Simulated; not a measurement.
**La2MnVO6: a series of runs**

A sequence of runs on La2MnVO6, in the order made. Open shells can settle in several states, so each run is read by itself.

Method: DFT PBE+U, scalar-relativistic, plane waves, PAW.

## Step 1: The system as given

It takes space group P2_1/c (No. 14, monoclinic). The conventional cell has a = 5.609 Å, b = 5.715 Å, c = 9.803 Å, α = 90.00°, β = 124.78°, γ = 90.00°. La (site symmetry 1) is surrounded by 8 O at 2.38 to 2.86 Å. Around Mn (site symmetry -1) lie 6 O at 2.15 to 2.23 Å. V (site symmetry -1) has 6 O at 1.92 to 2.00 Å as nearest neighbours. Around O (site symmetry 1) lie 1 V at 2.00 Å and 1 Mn at 2.17 Å and 2 La at 2.38 to 2.49 Å. O (site symmetry 1) is surrounded by 1 V at 1.99 Å and 1 Mn at 2.15 Å and 3 La at 2.40 to 2.82 Å. Around O (site symmetry 1) lie 1 V at 1.92 Å and 1 Mn at 2.23 Å and 2 La at 2.46 to 2.68 Å.

Structure file:

```cif
data_structure
_symmetry_space_group_name_H-M 'P 1'
_symmetry_Int_Tables_number 1
_cell_length_a 5.6093
_cell_length_b 5.7154
_cell_length_c 9.8235
_cell_angle_alpha 90.000
_cell_angle_beta 124.946
_cell_angle_gamma 90.000
_cell_volume 258.15
loop_
_atom_site_label
_atom_site_type_symbol
_atom_site_fract_x
_atom_site_fract_y
_atom_site_fract_z
_atom_site_occupancy
La1 La 0.25709 0.54669 0.74734 1
La2 La 0.74291 0.45331 0.25266 1
La3 La 0.74291 0.04669 0.75266 1
La4 La 0.25709 0.95331 0.24734 1
Mn1 Mn 0.00000 0.50000 0.00000 1
Mn2 Mn 0.00000 0.00000 0.50000 1
V1 V 0.50000 0.00000 0.00000 1
V2 V 0.50000 0.50000 0.50000 1
O1 O 0.83170 0.03032 0.23963 1
O2 O 0.83170 0.46968 0.73963 1
O3 O 0.16830 0.96968 0.76037 1
O4 O 0.16830 0.53032 0.26037 1
O5 O 0.73792 0.69419 0.45175 1
O6 O 0.26208 0.19419 0.04825 1
O7 O 0.26208 0.30581 0.54825 1
O8 O 0.73792 0.80581 0.95175 1
O9 O 0.63427 0.27375 0.95029 1
O10 O 0.63427 0.22625 0.45029 1
O11 O 0.36573 0.77375 0.54971 1
O12 O 0.36573 0.72625 0.04971 1
```

## Step 2: Coarse mesh, to find the state of the open shells

Contents of input.yaml:

```yaml
crystal:
  lattice:
    - [5.6092493099, 0.0, -0.0085616906]
    - [0.0, 5.7153622361, 0.0]
    - [-5.6146065856, 0.0, 8.0608321978]
  atoms:
    - { symbol: La, position: [0.2570906741, 0.5466893364, 0.7473386844] }
    - { symbol: La, position: [0.7429093259, 0.4533106636, 0.2526613156] }
    - { symbol: La, position: [0.7429093259, 0.0466893364, 0.7526613156] }
    - { symbol: La, position: [0.2570906741, 0.9533106636, 0.2473386844] }
    - { symbol: Mn, position: [0.0, 0.5, 0.0], spin: 5.0 }
    - { symbol: Mn, position: [0.0, 0.0, 0.5], spin: 5.0 }
    - { symbol: V, position: [0.5, 0.0, 0.0], spin: -1.0 }
    - { symbol: V, position: [0.5, 0.5, 0.5], spin: -1.0 }
    - { symbol: O, position: [0.831699687, 0.0303175192, 0.2396305099] }
    - { symbol: O, position: [0.831699687, 0.4696824808, 0.7396305099] }
    - { symbol: O, position: [0.168300313, 0.9696824808, 0.7603694901] }
    - { symbol: O, position: [0.168300313, 0.5303175192, 0.2603694901] }
    - { symbol: O, position: [0.737918926, 0.6941908202, 0.4517514834] }
    - { symbol: O, position: [0.262081074, 0.1941908202, 0.0482485166] }
    - { symbol: O, position: [0.262081074, 0.3058091798, 0.5482485166] }
    - { symbol: O, position: [0.737918926, 0.8058091798, 0.9517514834] }
    - { symbol: O, position: [0.6342651074, 0.2737456107, 0.9502905044] }
    - { symbol: O, position: [0.6342651074, 0.2262543893, 0.4502905044] }
    - { symbol: O, position: [0.3657348926, 0.7737456107, 0.5497094956] }
    - { symbol: O, position: [0.3657348926, 0.7262543893, 0.0497094956] }
basis:
  ecutwfc: 420
  ecutrho_ratio: 4
kpoints:
  mp_grid: { grid: [3, 3, 2] }
hamiltonian:
  xc: pbe
  hubbard:
    sites:
      - { species: Mn, l: d, u_eff: 3.9 }
      - { species: V, l: d, u_eff: 3.25 }
scf:
  occupations: { method: gaussian, width: 0.05 }
output:
  forces: true
  stress: true
  eigenvalues: true
  populations: true
  hubbard:
    sites: [{ species: La, l: f }, { species: Mn, l: d }, { species: V, l: d }]
magnetization:
  spin_polarized: true
```

Launch:

```sh
dft run input.yaml --threads 8 --pin off --max-ram 22528MiB --backend cpu --events-out ev --progress --plain --runs-dir out
```

What it wrote, shortened:

```text
Warning: RAYON_NUM_THREADS=8 ignored (pool sized by the plan → 8); use --threads N
La: projections on atomic orbitals take those of the free atom [Kr 4d10] 4f0 5s2 5p6 5d1 6s2, of charge +0.00 (hamiltonian.pseudopotentials.projection_atoms); the dataset's partial waves leave at most 1.9e-5 of an orbital's norm unspanned inside its sphere
Mn: projections on atomic orbitals take those of the free atom [Ne] 3s2 3p6 3d5 4s2, of charge +0.00 (hamiltonian.pseudopotentials.projection_atoms); the dataset's partial waves leave at most 9.0e-7 of an orbital's norm unspanned inside its sphere
V: projections on atomic orbitals take those of the free atom [Ne] 3s2 3p6 3d3 4s2, of charge +0.00 (hamiltonian.pseudopotentials.projection_atoms); the dataset's partial waves leave at most 5.8e-7 of an orbital's norm unspanned inside its sphere
O: projections on atomic orbitals take those of the free atom [He] 2s2 2p4, of charge +0.00 (hamiltonian.pseudopotentials.projection_atoms); the dataset's partial waves leave at most 1.9e-8 of an orbital's norm unspanned inside its sphere
[...]
Pseudopotentials: kind: paw
Pseudopotential: La, paw, valence charge 11, recommended cutoff 420 eV (normal), La.paw
Pseudopotential: Mn, paw, valence charge 15, recommended cutoff 420 eV (normal), Mn.paw
Pseudopotential: V, paw, valence charge 13, recommended cutoff 420 eV (normal), V.paw
Pseudopotential: O, paw, valence charge 6, recommended cutoff 420 eV (normal), O.paw
Functional definition: PBE
[...]
Crystal: 20 atoms, lattice volume = 258.147 Å³
[...]
WARN: The SCF behind a search for a lower state had not converged behind 45 iterations. Another took its place, and the run ends on its state or on one found behind it. That no lower state lies beside that one is not known: compare its free energy with those of runs from other starting [...]
  La3 f_4F: site group C1 (1)
  La3 f_4F up     Tr n = 0.1343  λ = 0.010 0.013 0.014 0.017 0.023 0.026 0.031  [7× z3 0.14 A(1.00)]
  La3 f_4F dn     Tr n = 0.1315  λ = 0.010 0.012 0.013 0.017 0.022 0.026 0.030  [7× z3 0.14 A(1.00)]
  Mn4 d_3D: site group Ci (-1)
  Mn4 d_3D up     Tr n = 4.9406  λ = 0.982 0.985 0.988 0.992 0.994  [5× z2 0.20 (T2g 0.60) Ag(1.00)]
  Mn4 d_3D dn     Tr n = 0.2872  λ = 0.029 0.032 0.037 0.088 0.101  [3× yz 0.32 (T2g 1.00) Ag(1.00) | xy 0.62 (Eg 1.00) Ag(1.00) | z2 0.60 (Eg 0.99) Ag(1.00)]
  Mn5 d_3D: site group Ci (-1)
  Mn5 d_3D up     Tr n = 4.9406  λ = 0.982 0.985 0.988 0.992 0.994  [5× z2 0.20 (T2g 0.60) Ag(1.00)]
  Mn5 d_3D dn     Tr n = 0.2872  λ = 0.029 0.032 0.037 0.088 0.101  [3× yz 0.32 (T2g 1.00) Ag(1.00) | xy 0.62 (Eg 1.00) Ag(1.00) | z2 0.60 (Eg 0.99) Ag(1.00)]
  V6 d_3D: site group Ci (-1)
  V6 d_3D up     Tr n = 1.1286  λ = 0.118 0.175 0.182 0.308 0.345  [xz 0.47 (T2g 1.00) Ag(1.00) | x2-y2 0.55 (T2g 1.00) Ag(1.00) | yz 0.36 (T2g 1.00) Ag(1.00) | z2 0.61 (Eg 1.00) Ag(1.00) | xy 0.56 (Eg 0.99) Ag(1.00)]
  V6 d_3D dn     Tr n = 2.0161  λ = 0.181 0.201 0.299 0.352 0.984  [x2-y2 0.47 (T2g 0.99) Ag(1.00) | xz 0.39 (T2g 0.98) Ag(1.00) | z2 0.68 (Eg 0.98) Ag(1.00) | xy 0.64 (Eg 0.99) Ag(1.00) | xz 0.46 (T2g 1.00) Ag(1.00)]
  V7 d_3D: site group Ci (-1)
  V7 d_3D up     Tr n = 1.1286  λ = 0.118 0.175 0.182 0.308 0.345  [xz 0.47 (T2g 1.00) Ag(1.00) | x2-y2 0.55 (T2g 1.00) Ag(1.00) | yz 0.36 (T2g 1.00) Ag(1.00) | z2 0.61 (Eg 1.00) Ag(1.00) | xy 0.56 (Eg 0.99) Ag(1.00)]
  V7 d_3D dn     Tr n = 2.0161  λ = 0.181 0.201 0.299 0.352 0.984  [x2-y2 0.47 (T2g 0.99) Ag(1.00) | xz 0.39 (T2g 0.98) Ag(1.00) | z2 0.68 (Eg 0.98) Ag(1.00) | xy 0.64 (Eg 0.99) Ag(1.00) | xz 0.46 (T2g 1.00) Ag(1.00)]
  Tr n, λ and their labels are of the run-group-symmetrised matrices; stabiliser: 4 of 8 elements of G0×{1,Θ} (closed), max defect 9.6e-16 at τ = 1.2e-3
```

Caution: the run may have ended on a state that is not the lowest.

Run time: 4 min. Hardware: 8 threads of Arm Neoverse V1, shared host; peak memory 2.8 GiB.

## Step 3: Coarse mesh, to find the state of the open shells

Changes to input.yaml since step 2:

```diff
@@ -12,3 +12,3 @@
     - { symbol: Mn, position: [0.0, 0.0, 0.5], spin: 5.0 }
-    - { symbol: V, position: [0.5, 0.0, 0.0], spin: -1.0 }
+    - { symbol: V, position: [0.5, 0.0, 0.0], spin: 1.0 }
     - { symbol: V, position: [0.5, 0.5, 0.5], spin: -1.0 }
```

Launch:

```sh
dft run input.yaml --threads 8 --pin off --max-ram 22528MiB --backend cpu --events-out ev --progress --plain --runs-dir out
```

What it wrote, shortened:

```text
Warning: RAYON_NUM_THREADS=8 ignored (pool sized by the plan → 8); use --threads N
La: projections on atomic orbitals take those of the free atom [Kr 4d10] 4f0 5s2 5p6 5d1 6s2, of charge +0.00 (hamiltonian.pseudopotentials.projection_atoms); the dataset's partial waves leave at most 1.9e-5 of an orbital's norm unspanned inside its sphere
Mn: projections on atomic orbitals take those of the free atom [Ne] 3s2 3p6 3d5 4s2, of charge +0.00 (hamiltonian.pseudopotentials.projection_atoms); the dataset's partial waves leave at most 9.0e-7 of an orbital's norm unspanned inside its sphere
V: projections on atomic orbitals take those of the free atom [Ne] 3s2 3p6 3d3 4s2, of charge +0.00 (hamiltonian.pseudopotentials.projection_atoms); the dataset's partial waves leave at most 5.8e-7 of an orbital's norm unspanned inside its sphere
[...]
WARN: an SCF from antiferromagnetic starting moments (0.00, 0.00, 0.00, 0.00, -5.00, 5.00, 1.00, -1.00, 0.00, 0.00, 0.00, 0.00, 0.00, 0.00, 0.00, 0.00, 0.00, 0.00, 0.00, 0.00 Bohr magnetons, atom by atom) was not made, by what the run has read of turns of its moments that order reads [...]
  Mn5 d_3D up     Tr n = 4.9385  λ = 0.980 0.984 0.988 0.992 0.994  [5× z2 0.20 (T2g 0.60) Ag(1.00)]
  Mn5 d_3D dn     Tr n = 0.2863  λ = 0.029 0.031 0.037 0.088 0.102  [3× yz 0.32 (T2g 1.00) Ag(1.00) | xy 0.63 (Eg 1.00) Ag(1.00) | z2 0.61 (Eg 0.99) Ag(1.00)]
  V6 d_3D: site group Ci (-1)
  V6 d_3D up     Tr n = 2.1549  λ = 0.218 0.226 0.334 0.391 0.986  [2× x2-y2 0.33 (T2g 0.98) Ag(1.00) | z2 0.58 (Eg 0.99) Ag(1.00) | xy 0.52 (Eg 0.98) Ag(1.00) | xz 0.41 (T2g 1.00) Ag(1.00)]
  V6 d_3D dn     Tr n = 0.9914  λ = 0.107 0.145 0.160 0.273 0.307  [xz 0.50 (T2g 1.00) Ag(1.00) | x2-y2 0.45 (T2g 0.99) Ag(1.00) | x2-y2 0.37 (T2g 0.99) Ag(1.00) | z2 0.68 (Eg 0.99) Ag(1.00) | xy 0.65 (Eg 0.99) Ag(1.00)]
  V7 d_3D: site group Ci (-1)
  V7 d_3D up     Tr n = 1.1304  λ = 0.118 0.176 0.183 0.308 0.346  [xz 0.47 (T2g 1.00) Ag(1.00) | 2× x2-y2 0.36 (T2g 1.00) Ag(1.00) | z2 0.61 (Eg 1.00) Ag(1.00) | xy 0.56 (Eg 1.00) Ag(1.00)]
  V7 d_3D dn     Tr n = 2.0139  λ = 0.180 0.199 0.298 0.352 0.985  [x2-y2 0.44 (T2g 0.99) Ag(1.00) | xz 0.37 (T2g 0.99) Ag(1.00) | z2 0.68 (Eg 0.99) Ag(1.00) | xy 0.64 (Eg 0.99) Ag(1.00) | xz 0.46 (T2g 1.00) Ag(1.00)]
  Tr n, λ and their labels are of the run-group-symmetrised matrices; stabiliser: 2 of 8 elements of G0×{1,Θ} (closed), max defect 9.2e-16 at τ = 2.2e-3
```

Caution: the run may have ended on a state that is not the lowest.

It took 2 min on 8 threads of Arm Neoverse V1, shared host; peak memory 2.8 GiB.

## Step 4: The runs at a glance

| step | level | volume (Å³/atom) | pressure (GPa) | gap on the mesh (eV) | largest spin moment (μB) | time |
| --- | --- | --- | --- | --- | --- | --- |
| 2 | PBE+U, scalar-relativistic | 12.907 | -0.1 | 1.35 | 4.17 | 4 min |
| 3 | PBE+U, scalar-relativistic | 12.907 | -0.1 | 1.38 | 4.17 | 2 min |

Each row holds for the state that its run reached, which need not be the ground state, so the rows aren't joined into a trend here.
